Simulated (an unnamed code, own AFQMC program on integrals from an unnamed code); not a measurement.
**CH4Ge (singlet): quantum Monte Carlo beside coupled cluster at scale of all distances = 2.438, 6-31G**

Aim: compute CH4Ge (singlet) with auxiliary-field quantum Monte Carlo on the same integrals as coupled cluster, and set the energies side by side.

Program: unnamed code, Gaussian basis, and an in-house AFQMC program on its integrals; all values are calculated. Level of theory: 6-31G, frozen cores. These are calculated values, not measurements.

The runs, in order: PBE (unrestricted); r2SCAN (unrestricted); PBE0 (unrestricted); B3LYP (unrestricted); wB97M-V (unrestricted); B2PLYP (unrestricted); CCSD(T) on RHF; UHF; CCSD(T) on UHF; Phaseless AFQMC, CISD trial on UHF; Phaseless AFQMC, single-determinant trial on UHF.

5 further runs of the same task are left out: 5 that didn't finish.

## Step 1: The system

The geometry derives from a PBE0/def2-TZVP stationary point (not a proven minimum). All distances are scaled together. No spin-orbit coupling is included. The filled d shell of Ge may be among the frozen orbitals whatever the setting's name suggests; the logs give the count.

6 atoms, charge 0, spin multiplicity 1.

Atoms are counted from 1 here; the program's logs count them from 0.

No contacts short enough for the rule that draws bonds.

## Step 2: PBE (unrestricted)

File in.yaml:

```yaml
crystal:
  periodic: [false, false, false]
  atoms:
    - {symbol: Ge, position_ang: [0.000000, 0.034958, 0.668846]}
    - {symbol: C, position_ang: [0.000000, -0.362409, -4.100245]}
    - {symbol: H, position_ang: [0.000004, 3.428145, 2.299305]}
    - {symbol: H, position_ang: [3.041498, -1.874086, 1.766785]}
    - {symbol: H, position_ang: [-3.041502, -1.874078, 1.766784]}
    - {symbol: H, position_ang: [0.000003, 2.119139, -5.176230]}
basis:
  gaussian: {orbitals: 6-31G}
magnetization: {spin_polarized: true, initial_magnetization: 0}
hamiltonian: {xc: {name: PBE}}
output: {orbitals: {seedname: orbitals}}
```

Launch:

```
dft run in.yaml --threads 1 --pin off --events-out ev --progress --plain --max-ram 1382MiB
```

Log (excerpt; [...] marks lines left out):

```text
Functional definition: PBE
  name "PBE"
  cite "Perdew, Burke & Ernzerhof, Phys. Rev. Lett. 77, 3865 (1996) doi:10.1103/PhysRevLett.77.3865"
  parent pbe
[...]
514 factors; integrals over basis functions are off by at most 5.2e-4 eV
[...]
mean field -57580.29730141 eV, -2116.0368964995 hartree, gradient 1.6e-6 eV, S^2 3.720590; 20 other end points of the search recorded, 0 dependent functions left out
reference -57580.29736394 eV, -2116.0368987975 hartree; 21, 21 occupied and 25, 25 virtual orbitals, 514 factors
Total energy: -57580.29736394 eV, -2116.0368987975 hartree
```

Run time: 30 s. Hardware: 1 thread of Intel Xeon Platinum 8488C (Sapphire Rapids), shared host.

From the report: ⟨S²⟩ of the determinant 3.721 (pure singlet: 0.00). The determinant is far from a pure spin state, so its energy mixes those of several spin states (harmless only where they are near-degenerate, as at dissociation).

## Step 3: r2SCAN (unrestricted)

in.yaml: that of step 2 with these lines changed.

```diff
@@ -12,3 +12,2 @@
 magnetization: {spin_polarized: true, initial_magnetization: 0}
-hamiltonian: {xc: {name: PBE}}
-output: {orbitals: {seedname: orbitals}}
+hamiltonian: {xc: {name: r2SCAN}}
```

Launched as before.

Log (excerpt; [...] marks lines left out):

```text
Functional definition: r2SCAN
  name "r2SCAN"
  cite "Furness, Kaplan, Ning, Perdew & Sun, J. Phys. Chem. Lett. 11, 8208 (2020) doi:10.1021/acs.jpclett.0c02405"
  cite "Furness, Kaplan, Ning, Perdew & Sun, J. Phys. Chem. Lett. 11, 9248 (2020) doi:10.1021/acs.jpclett.0c03077"
  parent r2scan
[...]
514 factors; integrals over basis functions are off by at most 5.2e-4 eV
[...]
mean field -57589.45464790 eV, -2116.3734227761 hartree, gradient 1.2e-6 eV, S^2 3.652095; 25 other end points of the search recorded, 0 dependent functions left out
reference -57589.45466564 eV, -2116.3734234280 hartree; 21, 21 occupied and 25, 25 virtual orbitals, 514 factors
Total energy: -57589.45466564 eV, -2116.3734234280 hartree
```

Wall time 76 s (1 thread of Intel Xeon Platinum 8488C (Sapphire Rapids), shared host).

From the report: ⟨S²⟩ of the determinant 3.652 (pure singlet: 0.00). The determinant is far from a pure spin state, so its energy mixes those of several spin states (harmless only where they are near-degenerate, as at dissociation).

## Step 4: PBE0 (unrestricted)

in.yaml: that of step 3 with these lines changed.

```diff
@@ -12,2 +12,3 @@
 magnetization: {spin_polarized: true, initial_magnetization: 0}
-hamiltonian: {xc: {name: r2SCAN}}
+hamiltonian: {xc: {name: PBE0}}
+output: {orbitals: {seedname: orbitals}}
```

Same command.

Log (excerpt; [...] marks lines left out):

```text
Functional definition: PBE0
  name "PBE0"
  cite "Adamo & Barone, J. Chem. Phys. 110, 6158 (1999) doi:10.1063/1.478522"
  cite "Perdew, Burke & Ernzerhof, Phys. Rev. Lett. 77, 3865 (1996) doi:10.1103/PhysRevLett.77.3865"
  parent pbe
[...]
514 factors; integrals over basis functions are off by at most 5.2e-4 eV
[...]
mean field -57582.23658548 eV, -2116.1081638747 hartree, gradient 1.2e-6 eV, S^2 3.817262; 16 other end points of the search recorded, 0 dependent functions left out
reference -57582.23663273 eV, -2116.1081656112 hartree; 21, 21 occupied and 25, 25 virtual orbitals, 514 factors
Total energy: -57582.23663273 eV, -2116.1081656112 hartree
```

Wall time 24 s (1 thread of Intel Xeon Platinum 8488C (Sapphire Rapids), shared host).

From the report: ⟨S²⟩ of the determinant 3.817 (pure singlet: 0.00). The determinant is far from a pure spin state, so its energy mixes those of several spin states (harmless only where they are near-degenerate, as at dissociation).

## Step 5: B3LYP (unrestricted)

in.yaml: that of step 4 with these lines changed.

```diff
@@ -12,3 +12,2 @@
 magnetization: {spin_polarized: true, initial_magnetization: 0}
-hamiltonian: {xc: {name: PBE0}}
-output: {orbitals: {seedname: orbitals}}
+hamiltonian: {xc: {name: B3LYP}}
```

Same command.

Log (excerpt; [...] marks lines left out):

```text
Functional definition: B3LYP
  name "B3LYP"
  cite "Stephens, Devlin, Chabalowski & Frisch, J. Phys. Chem. 98, 11623 (1994) doi:10.1021/j100096a001"
  cite "Becke, Phys. Rev. A 38, 3098 (1988) doi:10.1103/PhysRevA.38.3098"
  cite "Lee, Yang & Parr, Phys. Rev. B 37, 785 (1988) doi:10.1103/PhysRevB.37.785"
  cite "Vosko, Wilk & Nusair, Can. J. Phys. 58, 1200 (1980) doi:10.1139/p80-159"
[...]
514 factors; integrals over basis functions are off by at most 5.2e-4 eV
[...]
mean field -57592.32103111 eV, -2116.4787604160 hartree, gradient 1.5e-6 eV, S^2 3.661269; 16 other end points of the search recorded, 0 dependent functions left out
reference -57592.32142563 eV, -2116.4787749145 hartree; 21, 21 occupied and 25, 25 virtual orbitals, 514 factors
Total energy: -57592.32142563 eV, -2116.4787749145 hartree
```

It took 22 s on 1 thread of Intel Xeon Platinum 8488C (Sapphire Rapids), shared host.

From the report: ⟨S²⟩ of the determinant 3.661 (pure singlet: 0.00). The determinant is far from a pure spin state, so its energy mixes those of several spin states (harmless only where they are near-degenerate, as at dissociation).

## Step 6: wB97M-V (unrestricted)

in.yaml: that of step 5 with these lines changed.

```diff
@@ -12,2 +12,3 @@
 magnetization: {spin_polarized: true, initial_magnetization: 0}
-hamiltonian: {xc: {name: B3LYP}}
+hamiltonian: {xc: {name: wB97M-V}}
+output: {orbitals: {seedname: orbitals}}
```

Launched as before.

Log (excerpt; [...] marks lines left out):

```text
Functional definition: wB97M-V
  name "wB97M-V"
  cite "Mardirossian & Head-Gordon, J. Chem. Phys. 144, 214110 (2016) doi:10.1063/1.4952647"
  cite "Becke, J. Chem. Phys. 107, 8554 (1997) doi:10.1063/1.475007"
  cite "Vydrov & Van Voorhis, J. Chem. Phys. 133, 244103 (2010) doi:10.1063/1.3521275"
  # Of w^i u^j: cxij and so on, Table III.
[...]
  gx(w, u) = 1 - cx + cx01*u + cx10*w
[...]
514 factors; integrals over basis functions are off by at most 5.2e-4 eV
153 factors; integrals over basis functions are off by at most 2.8e-5 eV
[...]
mean field -57586.49477740 eV, -2116.2646495414 hartree, gradient 3.6e-6 eV, S^2 3.816999; 14 other end points of the search recorded, 0 dependent functions left out
reference -57586.49482952 eV, -2116.2646514567 hartree; 21, 21 occupied and 25, 25 virtual orbitals, 514 factors
Total energy: -57586.49482952 eV, -2116.2646514567 hartree
```

It took 92 s on 1 thread of Intel Xeon Platinum 8488C (Sapphire Rapids), shared host; peak memory 0.26 GiB.

From the report: ⟨S²⟩ of the determinant 3.817 (pure singlet: 0.00). The determinant is far from a pure spin state, so its energy mixes those of several spin states (harmless only where they are near-degenerate, as at dissociation).

## Step 7: B2PLYP (unrestricted)

in.yaml: that of step 6 with these lines changed.

```diff
@@ -12,3 +12,3 @@
 magnetization: {spin_polarized: true, initial_magnetization: 0}
-hamiltonian: {xc: {name: wB97M-V}}
-output: {orbitals: {seedname: orbitals}}
+hamiltonian: {xc: {name: B2PLYP}}
+correlation: {electrons: outside_noble_gas}
```

Launched as before.

Log (excerpt; [...] marks lines left out):

```text
Functional definition: B2PLYP
  name "B2PLYP"
  cite "Grimme, J. Chem. Phys. 124, 034108 (2006) doi:10.1063/1.2148954"
  cite "Becke, Phys. Rev. A 38, 3098 (1988) doi:10.1103/PhysRevA.38.3098"
  cite "Lee, Yang & Parr, Phys. Rev. B 37, 785 (1988) doi:10.1103/PhysRevB.37.785"
[...]
514 factors; integrals over basis functions are off by at most 5.2e-4 eV
[...]
mean field -57577.62962515 eV, -2115.9388612051 hartree, gradient 8.4e-8 eV, S^2 3.841087; 17 other end points of the search recorded, 0 dependent functions left out
15 core orbitals not correlated: weight in the atoms' cores, before any rotation towards them, 1.000 or more for the frozen orbitals, at most 0.000 for the correlated occupied ones
reference -57577.62987815 eV, -2115.9388705026 hartree; 6, 6 occupied and 25, 25 virtual orbitals, 514 factors
second order -1.48682009 eV of doubles, -0.00000000 eV of singles
Total energy: -57578.03131957 eV, -2115.9536232028 hartree
```

Run time: 33 s. Hardware: 1 thread of Intel Xeon Platinum 8488C (Sapphire Rapids), shared host.

From the report: ⟨S²⟩ of the determinant 3.841 (pure singlet: 0.00). The determinant is far from a pure spin state, so its energy mixes those of several spin states (harmless only where they are near-degenerate, as at dissociation).

[end of part 1 of 3]
